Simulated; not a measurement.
# Si on WC(001): molecular dynamics, part 3 of 3

Purpose: to see how the atoms of the slab or sheet move when hot. The start is relaxed first. Runs: 140 steps of 1.5 fs under a Nosé-Hoover thermostat at 300 K; 210 steps of 1.5 fs under a Langevin thermostat at 450 K. The slab cell is 2×2, and the adsorbate is set down on it by hand.

DFT PBEsol, plane waves, PAW, scalar-relativistic, no spin polarisation. The steps go on from the part before.

## (11) Positions and forces

Extended XYZ, with forces in eV/Å:

```xyz
17
Lattice="5.798 0.000 0.000 -2.899 5.021 0.000 0.000 0.000 15.251" Properties=species:S:1:pos:R:3:forces:R:3 pbc="T T T" time_fs=52.5 T=381 dE=0.2756
W     0.000    0.000    1.000   -0.463   -0.247   -0.564
C     1.353    0.826    2.236    1.579    0.339    1.592
W    -0.040   -0.012    3.908    1.225   -1.115   -0.836
C     1.496    0.777    4.970   -0.528    0.299    0.131
W    -1.450    2.511    1.000   -0.011   -0.030   -1.069
C    -0.005    3.281    2.300    0.397    1.138    0.215
W    -1.406    2.523    3.775   -1.547    0.180   -2.706
C    -0.085    3.287    5.145    0.443    0.314   -0.855
W     2.899    0.000    1.000   -0.085   -0.024   -0.079
C     4.383    0.849    2.296   -0.691   -0.214    0.231
W     2.879    0.035    3.795    1.132   -1.826    1.487
C     4.427    0.922    5.020   -1.453   -0.406    0.999
W     1.450    2.511    1.000    0.090    0.071    0.152
C     2.935    3.385    2.257   -0.758   -0.703    1.005
W     1.421    2.478    3.920    0.543    1.240   -0.203
C     2.937    3.244    5.159    0.753    0.075   -0.692
Si   -1.409    2.391    6.151   -0.628    0.908    1.189
17
Lattice="5.798 0.000 0.000 -2.899 5.021 0.000 0.000 0.000 15.251" Properties=species:S:1:pos:R:3:forces:R:3 pbc="T T T" time_fs=105.0 T=332 dE=0.3816
W     0.000    0.000    1.000    0.560    0.660    0.081
C     1.529    0.856    2.252   -0.792   -0.216    0.982
W    -0.024    0.017    3.919    0.382    0.610   -0.069
C     1.422    0.967    4.952   -0.221   -0.757    0.455
W    -1.450    2.511    1.000    0.397   -0.161   -1.123
C     0.014    3.264    2.323    0.240    1.287   -0.226
W    -1.477    2.443    3.692   -0.140    3.036    0.660
C    -0.171    3.353    5.072    0.624   -0.185   -0.030
W     2.899    0.000    1.000    0.364   -0.286    0.422
C     4.451    0.835    2.357   -1.247   -0.660   -0.773
W     2.861    0.017    3.888    0.265    0.249   -0.312
C     4.234    0.972    5.127    0.693   -0.517   -0.224
W     1.450    2.511    1.000    0.148    0.187    0.585
C     2.933    3.440    2.256   -0.288   -1.206    1.076
W     1.493    2.657    3.968   -1.904   -2.029   -1.592
C     2.906    3.342    5.193    0.555    0.463   -0.841
Si   -1.509    2.589    6.116    0.365   -0.477    0.930
17
Lattice="5.798 0.000 0.000 -2.899 5.021 0.000 0.000 0.000 15.251" Properties=species:S:1:pos:R:3:forces:R:3 pbc="T T T" time_fs=157.5 T=661 dE=0.1183
W     0.000    0.000    1.000   -0.201    0.932    0.028
C     1.445    0.867    2.357   -0.203   -0.117   -0.579
W    -0.007    0.053    3.872   -0.703   -1.725   -0.272
C     1.423    0.810    4.997    0.043    0.490    0.026
W    -1.450    2.511    1.000   -0.512    0.053   -1.541
C    -0.085    3.301    2.312    1.564    1.029   -0.410
W    -1.498    2.537    3.696    0.364   -0.071   -0.309
C    -0.112    3.323    5.028   -0.184   -0.768    0.587
W     2.899    0.000    1.000   -0.655   -0.067    0.656
C     4.263    0.844    2.309    0.987   -0.051   -0.423
W     2.897    0.040    3.894   -1.050   -1.922   -1.573
C     4.276    0.916    4.958    1.342    1.179    2.222
W     1.450    2.511    1.000   -0.771   -0.139    0.081
C     2.796    3.445    2.249    0.945   -1.150    1.340
W     1.439    2.522    3.848   -0.431    0.879    0.603
C     2.995    3.235    5.070   -0.885    1.001   -0.085
Si   -1.470    2.427    6.152    0.351    0.448   -0.352
17
Lattice="5.798 0.000 0.000 -2.899 5.021 0.000 0.000 0.000 15.251" Properties=species:S:1:pos:R:3:forces:R:3 pbc="T T T" time_fs=210.0 T=301 dE=0.4376
W     0.000    0.000    1.000    0.084    0.486   -0.066
C     1.406    0.941    2.362    0.246   -1.734   -0.563
W    -0.069   -0.069    3.880    0.573    2.228   -0.419
C     1.347    0.861    5.001    0.546   -0.503   -0.485
W    -1.450    2.511    1.000   -0.315    0.342   -0.834
C    -0.046    3.323    2.323    0.795    0.885   -0.690
W    -1.429    2.590    3.772   -1.420   -1.927   -4.320
C    -0.095    3.412    5.027   -0.188   -0.734    1.353
W     2.899    0.000    1.000   -0.778    0.174    0.198
C     4.317    0.828    2.228    0.231    0.191    1.139
W     2.909    0.044    3.850   -1.036    0.021   -0.156
C     4.314    0.985    4.994    0.332    0.213    1.415
W     1.450    2.511    1.000   -0.512    0.011    0.044
C     2.826    3.415    2.264    0.670   -0.995    0.701
W     1.361    2.469    3.853    1.812    1.950    0.690
C     3.006    3.309    5.033   -1.504    0.301    0.728
Si   -1.474    2.632    6.141    0.464   -0.906    1.265
17
Lattice="5.798 0.000 0.000 -2.899 5.021 0.000 0.000 0.000 15.251" Properties=species:S:1:pos:R:3:forces:R:3 pbc="T T T" time_fs=262.5 T=467 dE=0.1695
W     0.000    0.000    1.000    0.447   -0.504    0.415
C     1.401    0.850    2.313    0.802   -0.143    0.506
W    -0.058   -0.048    3.913    1.920    0.296   -0.719
C     1.315    0.805    5.051    1.374    0.064   -0.482
W    -1.450    2.511    1.000    0.142    0.177   -0.206
C    -0.002    3.335    2.377    0.394    0.434   -0.768
W    -1.475    2.478    3.751    1.450    0.459   -1.371
C    -0.056    3.291    5.062   -0.191    0.110    0.811
W     2.899    0.000    1.000   -0.724   -0.485    0.869
C     4.355    0.752    2.220   -0.438    1.091    1.486
W     2.924    0.034    3.985   -1.071   -1.203   -1.459
C     4.436    0.940    5.073   -1.026   -0.257    1.135
W     1.450    2.511    1.000   -0.248   -0.097    1.256
C     2.885    3.326    2.347   -0.064    0.054   -0.818
W     1.507    2.519    3.947   -1.495   -0.754   -0.782
C     3.074    3.256    5.136   -0.909    0.505    0.108
Si   -1.324    2.468    6.204   -0.363    0.254    0.017
17
Lattice="5.798 0.000 0.000 -2.899 5.021 0.000 0.000 0.000 15.251" Properties=species:S:1:pos:R:3:forces:R:3 pbc="T T T" time_fs=315.0 T=354 dE=-0.0811
W     0.000    0.000    1.000    0.649   -0.386    0.314
C     1.424    0.810    2.341    0.615    0.326    0.104
W     0.041   -0.008    3.943   -0.749   -0.627   -0.757
C     1.446    0.876    5.053    0.430   -0.540   -0.040
W    -1.450    2.511    1.000    0.069   -0.104   -0.943
C    -0.009    3.369    2.316    0.507   -0.229   -0.177
W    -1.425    2.446    3.708   -0.485    0.851    0.299
C    -0.141    3.208    5.082    1.163    0.920    0.442
W     2.899    0.000    1.000   -0.359   -0.199    0.835
C     4.393    0.745    2.246   -0.685    0.960    1.198
W     2.913   -0.050    3.969    0.142    0.300   -1.126
C     4.375    0.954    5.086   -0.155   -1.235    0.406
W     1.450    2.511    1.000    0.007   -0.207    1.124
C     2.900    3.350    2.310   -0.046   -0.142   -0.052
W     1.504    2.530    3.935   -1.186   -0.469   -0.908
C     3.035    3.232    5.090   -0.418    0.726    0.050
Si   -1.491    2.463    6.233    0.503    0.054   -0.768
```

On run 2: Against a set 450 K the second half averages 442 K with a spread of 109 K (in equilibrium 13 atoms would scatter by about 102 K, over a far longer run). No atom gets farther than 0.31 Å from its start, with the drift of the whole removed, against a typical distance of 2.0 Å between sites at the start.

## (12) Outcome

The summary covers parts 1 to 3.

| quantity | value |
| --- | --- |
| relaxation of the start | 6 moves, 3.520 eV lower |
| run 1: length | 140 steps of 1.5 fs |
| run 1: temperature, first and last step | 300 and 388 K |
| run 1: temperature, second half | mean 258 K, from 171 to 445 K |
| run 1: potential energy, second half | +27 meV/atom from this run's first step |
| run 1: largest change of the conserved energy | 0.34 meV/atom |
| run 1: mean square displacement, second half | Si 0.008, C 0.007, W 0.004 Å² |
| run 2: length | 210 steps of 1.5 fs |
| run 2: temperature, first and last step | 450 and 354 K |
| run 2: temperature, second half | mean 442 K, from 219 to 724 K |
| run 2: potential energy, second half | +13 meV/atom from this run's first step |
| run 2: mean square displacement, second half | C 0.021, Si 0.015, W 0.013 Å² |

What this shows: Mean temperatures of the second halves: 258 K, 442 K. In the last run: no atom gets farther than 0.31 Å from its start, with the drift of the whole removed, against a typical distance of 2.0 Å between sites at the start. Averages from a run of 315 fs with 17 atoms are rough. Accuracy level and mesh were kept low to afford the steps.

Wall-clock times with 17 atoms in the input: PBEsol relaxation, 73 s; PBEsol dynamics run (2 runs), 15 to 28 min each. They ran on one thread of Arm Neoverse V1. Launch command: `dft run input.yaml --threads 1 --pin off --max-ram 3072MiB --backend cpu --events-out ev --progress --plain --runs-dir out`. This isn't a like-for-like benchmark. The hosts were shared with other jobs. The program was a development build.
